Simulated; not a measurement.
# ThTe: how the settings move a relaxation

How sensitive is a relaxation of ThTe to its settings? A reference run comes first, then one run with altered input.

Method: reference: DFT, PBEsol, PAW with the program's default frozen-core files, scalar-relativistic; relaxation of atoms.

## Step 1: The structure to begin with

Symmetry: Pm-3m, No. 221, cubic system. The conventional cell has a = 3.838 Å, b = 3.838 Å, c = 3.838 Å, α = 90.00°, β = 90.00°, γ = 90.00°. Around Th (site symmetry m-3m) lie 8 Te at 3.32 Å. Te (site symmetry m-3m) has 8 Th at 3.32 Å as nearest neighbours.

Coordinates:

```cif
data_structure
_symmetry_space_group_name_H-M 'P 1'
_symmetry_Int_Tables_number 1
_cell_length_a 3.8380
_cell_length_b 3.8380
_cell_length_c 3.8380
_cell_angle_alpha 90.000
_cell_angle_beta 90.000
_cell_angle_gamma 90.000
_cell_volume 56.53
loop_
_atom_site_label
_atom_site_type_symbol
_atom_site_fract_x
_atom_site_fract_y
_atom_site_fract_z
_atom_site_occupancy
Th1 Th 0.50000 0.50000 0.50000 1
Te1 Te 0.00000 0.00000 0.00000 1
```

## Step 2: Baseline

File input.yaml:

```yaml
crystal:
  lattice:
    - [3.838, 0.0, 0.0]
    - [0.0, 3.838, 0.0]
    - [0.0, 0.0, 3.838]
  atoms:
    - { symbol: Th, position: [0.5, 0.5, 0.5] }
    - { symbol: Te, position: [0.0, 0.0, 0.0] }
kpoints:
  mp_grid: { grid: [10, 10, 10] }
scf:
  occupations: { method: fermi_dirac, width: 0.1 }
hamiltonian:
  xc: pbesol
  pseudopotentials: { kind: paw }
relax:
  f_tol: 0.002
  max_steps: 80
output:
  forces: true
  stress: true
  write_density: true
  write_potential: true
  elf: true
  volumetric_format: npy
```

Command:

```sh
> dft run input.yaml --threads 1 --pin off --max-ram 3072MiB --backend cpu --events-out ev --progress --plain --runs-dir out
```

The main lines of its log:

```text
[...]
Basis set: ecut = 420 eV, 1141 PW (Γ), exchange–correlation on 54×54×54 points (8 copies of the dense FFT grid, shifted against one another)
[...]
k-points: 56 of 1000
[...]
SCF iter   1: F=—  HF=-19959.957370 eV  |F-HF|=—  |Δ(HF+E_count)|=         —  Δρ=5.58e-3  dr2=1.67e-2  ethr=1.77e-3  ⟨swp⟩=5.4  Hψ=4482  notcnv=0
preconditioner: auto → Kerker (q_TF=auto, 2.427 Å⁻¹)  [metal: Δε(μ)=0.086 eV  Ē_g=10.987 eV  σ=0.100 eV  W_gap=0.21  n_scr=18 (ndim 8)  ℏωp=19.8 eV  f_vac=0.000  D(μ)=0.89/eV (n_scr^D=6)]
SCF iter   2: F=—  HF=-19959.953434 eV  |F-HF|=—  |Δ(HF+E_count)|=   3.94e-3  Δρ=3.37e-3  dr2=6.28e-3  ethr=5.95e-5  ⟨swp⟩=2.4  Hψ=2099  notcnv=0
[...]
SCF iter   5: F=—  HF=-19959.951764 eV  |F-HF|=—  |Δ(HF+E_count)|=   1.64e-5  Δρ=4.22e-5  dr2=6.44e-7  ethr=3.03e-8  ⟨swp⟩=2.0  Hψ=1806  notcnv=0
SCF iter   6: F=-19959.951764 eV  HF=-19959.951764 eV  |F-HF|=1.41e-9  |Δ(HF+E_count)|=   1.01e-7  Δρ=1.27e-5  dr2=7.50e-8  ethr=3.57e-10  ⟨swp⟩=9.7  Hψ=7353  notcnv=0
[...]
relax step   1: F+E_penalty+E_count = -19959.95176446 eV  Δ(F+E_penalty+E_count) = +0.000e0 eV  max|allowed force component| = 3.944e-31 eV/Å  Δτ_max = 0.0000 Å  (6 SCF iters, accepted)
[...]
SCF converged after 6 iterations
Free energy (F): -19959.951764 eV
[...]
E sigma→0 (E₀):  -19959.934938 eV
[...]
Fermi energy:    15.432103 eV
[...]
  P = ⅓ Tr σ = -2.6852 GPa (-26.852 kbar)
[...]
--- Relaxed structure (1 steps of the walk, 1 accepted, 0 SCFs on fresh bases) ---
[...]
```

Run time: 3.6 s. Hardware: 1 thread of Intel Xeon 6975P-C (Granite Rapids), shared host; peak memory 0.44 GiB.

## Step 3: Changed: mp_grid.grid [3, 3, 3], mixing.algorithm msr1, mixing.beta 0.05, mixing.ndim 16

input.yaml: that of step 2 with these lines changed.

```diff
@@ -9,5 +9,6 @@
 kpoints:
-  mp_grid: { grid: [10, 10, 10] }
+  mp_grid: { grid: [3, 3, 3] }
 scf:
   occupations: { method: fermi_dirac, width: 0.1 }
+  mixing: { algorithm: msr1, beta: 0.05, ndim: 16 }
 hamiltonian:
@@ -21,5 +22 @@
   stress: true
-  write_density: true
-  write_potential: true
-  elf: true
-  volumetric_format: npy
```

Command:

```sh
> dft run input.yaml --threads 1 --pin off --max-ram 3072MiB --backend cpu --events-out ev --progress --plain --runs-dir out
```

Output, shortened:

```text
Warning: output.stress: scf.convergence.dr2_threshold = 1e-7 eV (the SCF's general default) is looser than the 2e-10 eV advised for a printed stress (1e-10 eV for each atom of the cell: 2). What an SCF threshold leaves in a stress goes as its square root, and in the free energy as the [...]
Pseudopotentials: kind: paw
Pseudopotential: Th, paw, valence charge 12, recommended cutoff 420 eV (normal), Th.paw
Pseudopotential: Te, paw, valence charge 16, recommended cutoff 420 eV (normal), Te.paw
Functional definition: PBEsol
[...]
Crystal: 2 atoms, lattice volume = 56.535 Å³
Basis set: ecut = 420 eV, 1141 PW (Γ), exchange–correlation on 54×54×54 points (8 copies of the dense FFT grid, shifted against one another)
Bands: 18, of which v1, the nominal top of the filled ones, is band 14 counted from 1 (13 counted from 0)
Symmetry: 48 space group operations
Space group: Pm-3m (ITA 221), of the structure as read, at distance tolerance 3.8e-5 Å
k-points: 4 of 27
[...]
SCF iter   1: F=—  HF=-19959.739516 eV  |F-HF|=—  |Δ(HF+E_count)|=         —  Δρ=3.87e-3  dr2=4.46e-3  ethr=1.77e-3  ⟨swp⟩=5.2  Hψ=320  notcnv=0
[...]
SCF iter   7: F=-19959.738701 eV  HF=-19959.738701 eV  |F-HF|=1.09e-8  |Δ(HF+E_count)|=   1.42e-7  Δρ=1.28e-5  dr2=3.45e-8  ethr=3.57e-10  ⟨swp⟩=3.8  Hψ=328  notcnv=0
[...]
relax step   1: F+E_penalty+E_count = -19959.73870123 eV  Δ(F+E_penalty+E_count) = +0.000e0 eV  max|allowed force component| = 2.958e-31 eV/Å  Δτ_max = 0.0000 Å  (7 SCF iters, accepted)
SCF converged after 7 iterations
Free energy (F): -19959.738701 eV
[...]
E sigma→0 (E₀):  -19959.697947 eV
Entropy (-TS):   -0.081508 eV (-40.754 meV/atom)
Fermi energy:    15.740898 eV
[...]
--- Forces (eV/Å), atoms counted from 1 ---
  atom   1  Th     0.00000000    -0.00000000     0.00000000
  atom   2  Te    -0.00000000    -0.00000000    -0.00000000
[...]
--- Stress (GPa, compression-positive) ---
       -1.071684      -0.000000       0.000000
       -0.000000      -1.071684       0.000000
        0.000000       0.000000      -1.071684
  P = ⅓ Tr σ = -1.0717 GPa (-10.717 kbar)
--- Relaxed structure (1 steps of the walk, 1 accepted, 0 SCFs on fresh bases) ---
  F+E_penalty+E_count = -19959.73870123 eV   max|allowed force component| = 2.958e-31 eV/Å
  atoms:
    - { symbol: Th, position: [0.5, 0.5, 0.5] }
    - { symbol: Te, position: [0.0, 0.0, 0.0] }
```

Run time: 0.81 s. Hardware: 1 thread of Intel Xeon 6975P-C (Granite Rapids), shared host; peak memory 0.36 GiB.

Changing the k-point mesh and mixing moves the energy by +106.5 meV/atom, and the pressure goes from -2.7 to -1.1 GPa. The energy is not variational in the mesh, so the sign tells nothing. Of the settings changed, the mesh is the one that moves energies this far. These settings are too coarse to quote as the system's properties.

## Step 4: All runs together

```
                                                                               run     ending    energy change  pressure (GPa)  gap (eV)  force (eV/Å)  cycles    time
                                                                         reference  converged                0            -2.7      0.00          0.00       6   3.6 s
1: mp_grid.grid [3, 3, 3], mixing.algorithm msr1, mixing.beta 0.05, mixing.ndim 16  converged  +106.5 meV/atom            -1.1      0.00          0.00       7  0.81 s
```

Times don't compare one to one where runs were asked for different outputs or read a saved state (see the inputs); cycles may leave out searches for a lower state.

**Reading.** Changing the k-point mesh and mixing moves the energy by +106.5 meV/atom, and the pressure goes from -2.7 to -1.1 GPa. Sampling errors of the energy have no fixed sign. Of the settings changed, the mesh is the one that moves energies this far. Symmetry fixes the atoms and the cell is held, so no setting can move this relaxation. 
